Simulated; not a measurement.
# CdTe: stress in a strained cell, part 2 of 2

CdTe is deformed so: zz strain of +3 %. What stress and forces result, by LAPW, PAW and all-electron datasets made for the crystal?

DFT PBEsol; a Materials Project cell. «Crystal datasets» are all-electron PAW datasets made for this crystal.

**5. Datasets made for this crystal**

Input file input.yaml:

```yaml
crystal:
  lattice:
    - [4.6246684451, 0.0, 0.0]
    - [-2.3123342226, 4.0050803575, 0.0]
    - [0.0, 0.0, 10.81497528]
  atoms:
    - { symbol: Cd, position: [0.0, 0.493627, 0.6666666667] }
    - { symbol: Cd, position: [0.506373, 0.506373, 0.0] }
    - { symbol: Cd, position: [0.493627, 0.0, 0.3333333333] }
    - { symbol: Te, position: [0.0, 0.497123, 0.1666666667] }
    - { symbol: Te, position: [0.502877, 0.502877, 0.5] }
    - { symbol: Te, position: [0.497123, 0.0, 0.8333333333] }
kpoints:
  mp_grid: { grid: [9, 9, 4] }
scf:
  occupations: { method: fermi_dirac, width: 0.03 }
hamiltonian:
  xc: pbesol
  pseudopotentials: { kind: all_electron, datasets: crystal }
output:
  forces: true
  stress: true
  eigenvalues: true
  efg: { contact_densities: true }
```

On the command line:

```bash
dft run input.yaml --threads 2 --pin off --max-ram 8192MiB --backend cpu --events-out ev --progress --plain --runs-dir out
```

Log:

```text
hamiltonian.pseudopotentials.datasets: crystal makes datasets for this crystal and solves the spheres of its atoms anew in each pass: cutoff 240.0 eV, the density's 960.0 eV; for an error of 0.50 meV an atom under PBE, 3.0 meV for the cell; an energy difference from a run of another recipe may be off by several times the error for the cell, under r2SCAN by more, where some 0.1 meV an atom stays at smaller errors; Cd in spheres of 1.376 Å, 12 of its electrons in bands, 8 on its site; Te in spheres of 1.376 Å, 6 of its electrons in bands, 10 on its site; only band paths and densities of states list, in semicore columns, the levels of the semicore shells that are solved separately: 4s of Cd, 4p of Cd, 4d of Te
Cd, Te: output.efg is read without spin–orbit coupling, which moves field gradients at and beside such atoms by some per cent and up to a factor of two; PAW files take it under magnetization.noncollinear and magnetization.spin_orbit
Engine: dft
Pseudopotentials: kind: all_electron
Pseudopotential: Cd, paw, valence charge 20, recommended cutoff 240 eV (normal), Koelling and Harmon's equation, gaussian nucleus
Pseudopotential: Te, paw, valence charge 16, recommended cutoff 240 eV (normal), Koelling and Harmon's equation, gaussian nucleus
Functional definition: PBEsol
  exchange = pbesol_x
  correlation = pbesol_c
Crystal: 6 atoms, lattice volume = 200.317 Å³
Basis set: ecut = 240 eV, 1665 PW (Γ), exchange–correlation on 48×48×120 points (8 copies of the dense FFT grid, shifted against one another)
Bands: 33, of which v1, the nominal top of the filled ones, is band 27 counted from 1 (26 counted from 0)
Symmetry: 6 space group operations
Space group: P3121 (ITA 152), of the structure as read, at distance tolerance 5.9e-5 Å
k-points: 43 of 324 (time reversal used)
Non-local potential: Cd, projectors of the file, l = 0: 1, l = 1: 1, l = 2: 2
Non-local potential: Te, projectors of the file, l = 0: 1, l = 1: 1
PAW form: soft (Blöchl's): semilocal exchange-correlation on the pseudo side does not see the compensation charge
PAW one-centre angular grid: Cd, 590 points (default); XC on its mesh's 1869 points in the sphere
PAW one-centre angular grid: Te, 110 points (default); XC on its mesh's 1857 points in the sphere
Initial density: superposition of atomic densities (neutral atoms: chi_scale 0, normalization atom)
Initial wavefunctions: pseudopotential atomic-orbital guess
Functional: x = pbesol(κ = 0.804, μ = 0.12345679012345678), c = pbesol(β = 0.046)
iter 1 solved again at ethr=4.61e-3 eV; its pass at ethr=1.00e-1 eV (dr2=2.49e0 eV) is discarded
SCF iter   1: F=—  HF=-1010915.428093 eV  |F-HF|=—  |Δ(HF+E_count)|=         —  Δρ=2.30e-2  dr2=2.45e0  ethr=4.61e-3  ⟨swp⟩=4.7  Hψ=7581  notcnv=0
preconditioner: auto → Resta (q_TF=auto, 2.193 Å⁻¹)  ε∞=5.6  [insulator: Δε(μ)=0.202 eV  Ē_g=8.945 eV  σ=0.030 eV  W_gap=0.93  n_scr=36 (ndim 8)  ℏωp=19.3 eV  f_vac=0.000  D(μ)=0.01/eV (n_scr^D=0)  ε∞_Penn≈5.6]
SCF iter   2: F=—  HF=-1010914.741176 eV  |F-HF|=—  |Δ(HF+E_count)|=   6.87e-1  Δρ=1.17e-2  dr2=4.86e-1  ethr=4.54e-3  ⟨swp⟩=3.1  Hψ=3014  notcnv=0  defer=3
preconditioner: auto → Kerker (q_TF=auto, 2.193 Å⁻¹)  [metal: Δε(μ)=0.039 eV  Ē_g=9.230 eV  σ=0.030 eV  W_gap=0.31  n_scr=36 (ndim 8)  ℏωp=19.3 eV  f_vac=0.000  D(μ)=0.11/eV (n_scr^D=0)]
iter 3 solved again at ethr=8.52e-5 eV; its pass at ethr=9.01e-4 eV (dr2=4.60e-2 eV) is discarded
SCF iter   3: F=—  HF=-1010914.613505 eV  |F-HF|=—  |Δ(HF+E_count)|=   1.28e-1  Δρ=4.05e-3  dr2=4.43e-2  ethr=8.52e-5  ⟨swp⟩=2.6  Hψ=6558  notcnv=0  defer=12
SCF iter   4: F=—  HF=-1010914.603695 eV  |F-HF|=—  |Δ(HF+E_count)|=   9.81e-3  Δρ=1.83e-3  dr2=4.79e-3  ethr=8.20e-5  ⟨swp⟩=3.3  Hψ=3618  notcnv=0  defer=9
SCF iter   5: F=—  HF=-1010914.609542 eV  |F-HF|=—  |Δ(HF+E_count)|=   5.85e-3  Δρ=5.93e-4  dr2=6.35e-4  ethr=8.87e-6  ⟨swp⟩=3.0  Hψ=2734  notcnv=0  defer=2
SCF iter   6: F=—  HF=-1010914.609667 eV  |F-HF|=—  |Δ(HF+E_count)|=   1.25e-4  Δρ=3.06e-4  dr2=1.87e-4  ethr=1.18e-6  ⟨swp⟩=2.0  Hψ=3004  notcnv=0  defer=1
SCF iter   7: F=—  HF=-1010914.609712 eV  |F-HF|=—  |Δ(HF+E_count)|=   4.53e-5  Δρ=6.56e-5  dr2=8.06e-6  ethr=3.46e-7  ⟨swp⟩=2.8  Hψ=2633  notcnv=0  defer=1
SCF iter   8: F=—  HF=-1010914.609720 eV  |F-HF|=—  |Δ(HF+E_count)|=   7.86e-6  Δρ=2.71e-5  dr2=1.90e-6  ethr=1.49e-8  ⟨swp⟩=3.1  Hψ=3042  notcnv=0  defer=1
SCF iter   9: F=—  HF=-1010914.609720 eV  |F-HF|=—  |Δ(HF+E_count)|=   1.69e-7  Δρ=6.98e-6  dr2=1.37e-7  ethr=3.51e-9  ⟨swp⟩=3.0  Hψ=3510  notcnv=0  defer=1
SCF iter  10: F=-1010914.609720 eV  HF=-1010914.609720 eV  |F-HF|=1.16e-10  |Δ(HF+E_count)|=   8.00e-8  Δρ=2.45e-6  dr2=1.99e-8  ethr=2.53e-10  ⟨swp⟩=3.0  Hψ=2937  notcnv=0  defer=1
SCF 1 converged in 10 iterations: F = -1010914.609720 eV  dr2 = 1.99e-8
  Residual-converged pass: ⟨swp⟩=3.0  Hψ=3220  notcnv=0  max |occ|·‖R‖ = 6.5e-6 eV (tolerance 6.7e-6 eV)  dr2=1.97e-8  dr2_onsite=3.23e-9  max |Δocc| = 6.0e-11
SCF converged after 10 iterations
Free energy (F): -1010914.609720 eV
Harris-Foulkes:  -1010914.609720 eV  (|F-HF|=1.16e-10)
Internal energy: -1010914.609416 eV  (E = F + TS)
E sigma→0 (E₀):  -1010914.609568 eV
Entropy (-TS):   -0.000305 eV (-0.051 meV/atom)
Past the cutoff: the bands carry plane waves up to 1.75 times it, of which those up to 1.5 times it add -0.000310 eV an atom, each by itself; the spheres take 0.000459 eV an atom off the energy for waves past 1.75 times it
By the cutoff:   a pressure is off by up to 0.007 GPa (1.2 times the spheres' own share and the shells' term, over an atom's volume, and 0.004 GPa: a bound that held against runs at twice the plane waves)
Past the cutoffs: a stress includes 0.0015 GPa for waves and charges beyond them, in addition to the slope of what the spheres take
In the spheres:  the bands' charges fall short by 4.2e-6 e at most (sound up to 1e-3), those of shells solved beside the bands by 3.5e-7 e (sound up to 5e-4)
Fermi energy:    9.022415 eV
--- Per-component energies (eV) ---
  The terms above E_closure are by the made datasets' own strengths, without shells solved beside the bands.
--- Forces (eV/Å), atoms counted from 1 ---
  atom   1  Cd    -0.00186719     0.00323407     0.00000000
  atom   2  Cd    -0.00186719    -0.00323407    -0.00000000
  atom   3  Cd     0.00373438     0.00000000    -0.00000000
  atom   4  Te    -0.00786141     0.01361637     0.00000000
  atom   5  Te    -0.00786141    -0.01361637     0.00000000
  atom   6  Te     0.01572283     0.00000000     0.00000000
  max |Σ_I F_I| component: 5.32e-17 eV/Å
--- Stress (GPa, compression-positive) ---
       -3.239031       0.000000      -0.000000
        0.000000      -3.239031      -0.000000
       -0.000000      -0.000000      -4.527043
  P = ⅓ Tr σ = -3.6684 GPa (-36.684 kbar)
  It holds what live shells' own plane waves past their cutoff add
--- PAW observables at the nuclei: V_zz in 10²¹ V/m², potentials from the cell's mean, atoms counted from 1 ---
  atom   1  Cd V_zz =    +7.013057   η = 0.3643   by run symmetry: allowed
            electrostatic potential = -7702.391586 V   contact ρ = 1034363.209079 e/Å³
  atom   2  Cd V_zz =    +7.013057   η = 0.3643   by run symmetry: allowed
            electrostatic potential = -7702.391586 V   contact ρ = 1034363.209079 e/Å³
  atom   3  Cd V_zz =    +7.013057   η = 0.3643   by run symmetry: allowed
            electrostatic potential = -7702.391587 V   contact ρ = 1034363.209089 e/Å³
  atom   4  Te V_zz =   -14.961690   η = 0.3643   by run symmetry: allowed
            electrostatic potential = -8644.498945 V   contact ρ = 1466477.326201 e/Å³
  atom   5  Te V_zz =   -14.961690   η = 0.3643   by run symmetry: allowed
            electrostatic potential = -8644.498945 V   contact ρ = 1466477.326201 e/Å³
  atom   6  Te V_zz =   -14.961690   η = 0.3643   by run symmetry: allowed
            electrostatic potential = -8644.498945 V   contact ρ = 1466477.326215 e/Å³
--- Band table (eV; the first three rows and the last of 43) ---
  k-point 0: bands = ["-2.0967", "-1.5679", "-1.5679", "0.7449", "0.7449", "0.8639", "0.8807", "0.8807", "0.9116", "0.9290", "0.9507", "0.9507", "0.9534", "0.9634", "0.9634", "1.0092", "1.0895", "1.0895", "5.1954", "5.1954", "7.4430", "8.5662", "8.5662", "8.6210", "8.6210", "8.7520", "8.8554", "8.8789", "11.4736", "11.4736"]
  k-point 1: bands = ["-2.0543", "-1.7586", "-1.4169", "0.7076", "0.7979", "0.8661", "0.8700", "0.8837", "0.8955", "0.9312", "0.9438", "0.9463", "0.9517", "0.9557", "0.9836", "1.0141", "1.0525", "1.1363", "4.6564", "5.9713", "7.5302", "7.8755", "8.1515", "8.6037", "8.6487", "8.7397", "8.9203", "9.7922", "11.1471", "11.6367"]
  k-point 2: bands = ["-1.9341", "-1.9341", "-1.3589", "0.6942", "0.8532", "0.8532", "0.8649", "0.8739", "0.8739", "0.9367", "0.9367", "0.9468", "0.9468", "0.9574", "0.9910", "1.0285", "1.0285", "1.1608", "4.4591", "6.8892", "6.8892", "7.7810", "7.7810", "8.6014", "8.6954", "8.6954", "9.0605", "10.5809", "10.5809", "11.6920"]
  k-point 42: bands = ["-1.4696", "-1.4696", "-1.4545", "0.7513", "0.8895", "0.8895", "0.9092", "0.9097", "0.9097", "0.9305", "0.9709", "0.9709", "0.9926", "0.9926", "1.0018", "1.2123", "1.3743", "1.3743", "4.5737", "5.5121", "5.5121", "6.5962", "6.5962", "6.7400", "6.7400", "7.6294", "8.4195", "11.2760", "11.2760", "11.5657"]
```

Wall time 30 s (2 threads of Arm Neoverse V2, shared host); peak memory 1.2 GiB.

This run gives: pressure -3.67 GPa; no gap; largest force 0.016 eV/Å; Vzz Cd1 7.01 (η = 0.36), Te4 -14.96 (η = 0.36) (10²¹ V/m²).

**6. Stress and forces compared**

Stress (GPa, compression positive):

| method | xx | yy | zz | yz | xz | xy |
| --- | --- | --- | --- | --- | --- | --- |
| LAPW | -3.24 | -3.24 | -4.53 | 0.00 | 0.00 | 0.00 |
| PAW | -3.25 | -3.25 | -4.54 | 0.00 | 0.00 | 0.00 |
| crystal datasets | -3.24 | -3.24 | -4.53 | 0.00 | 0.00 | 0.00 |

Forces (eV/Å):

| atom | LAPW x | LAPW y | LAPW z | PAW x | PAW y | PAW z | crystal datasets x | crystal datasets y | crystal datasets z |
| --- | --- | --- | --- | --- | --- | --- | --- | --- | --- |
| Cd1 | -0.002 | 0.003 | 0.000 | -0.002 | 0.003 | 0.000 | -0.002 | 0.003 | 0.000 |
| Cd2 | -0.002 | -0.003 | 0.000 | -0.002 | -0.003 | 0.000 | -0.002 | -0.003 | 0.000 |
| Cd3 | 0.004 | 0.000 | 0.000 | 0.004 | 0.000 | 0.000 | 0.004 | 0.000 | 0.000 |
| Te4 | -0.008 | 0.014 | 0.000 | -0.008 | 0.014 | 0.000 | -0.008 | 0.014 | 0.000 |
| Te5 | -0.008 | -0.014 | 0.000 | -0.008 | -0.014 | 0.000 | -0.008 | -0.014 | 0.000 |
| Te6 | 0.016 | 0.000 | 0.000 | 0.016 | 0.000 | 0.000 | 0.016 | 0.000 | 0.000 |

```
          method  pressure (GPa)  largest force (eV/Å)  Vzz Cd1 (10²¹ V/m²)  Vzz Te4 (10²¹ V/m²)  SCF cycles, all passes
            LAPW           -3.67                 0.016                    –                    –                      10
             PAW           -3.68                 0.016                 6.91               -15.12                       7
crystal datasets           -3.67                 0.016                 7.01               -14.96                      10
```

**7. What came out**

The summary covers parts 1 to 2.

| quantity | value |
| --- | --- |
| pressure | LAPW -3.67, PAW -3.68, crystal datasets -3.67 GPa |
| largest shear or deviatoric stress (LAPW) | 0.86 GPa |

What this shows: The largest part of the stress beyond the pressure is 0.86 GPa in size, in the zz component; the atoms are carried along and not relaxed. No run of the undeformed cell stands beside it, so the pressure holds what the given cell had before the change. PAW: stress within 0.01 GPa of LAPW. Crystal datasets: stress within 0.01 GPa of LAPW. Spin-orbit coupling is left out, though the cell holds Te; in elements this heavy it can shift bands and gaps by tenths of an eV.
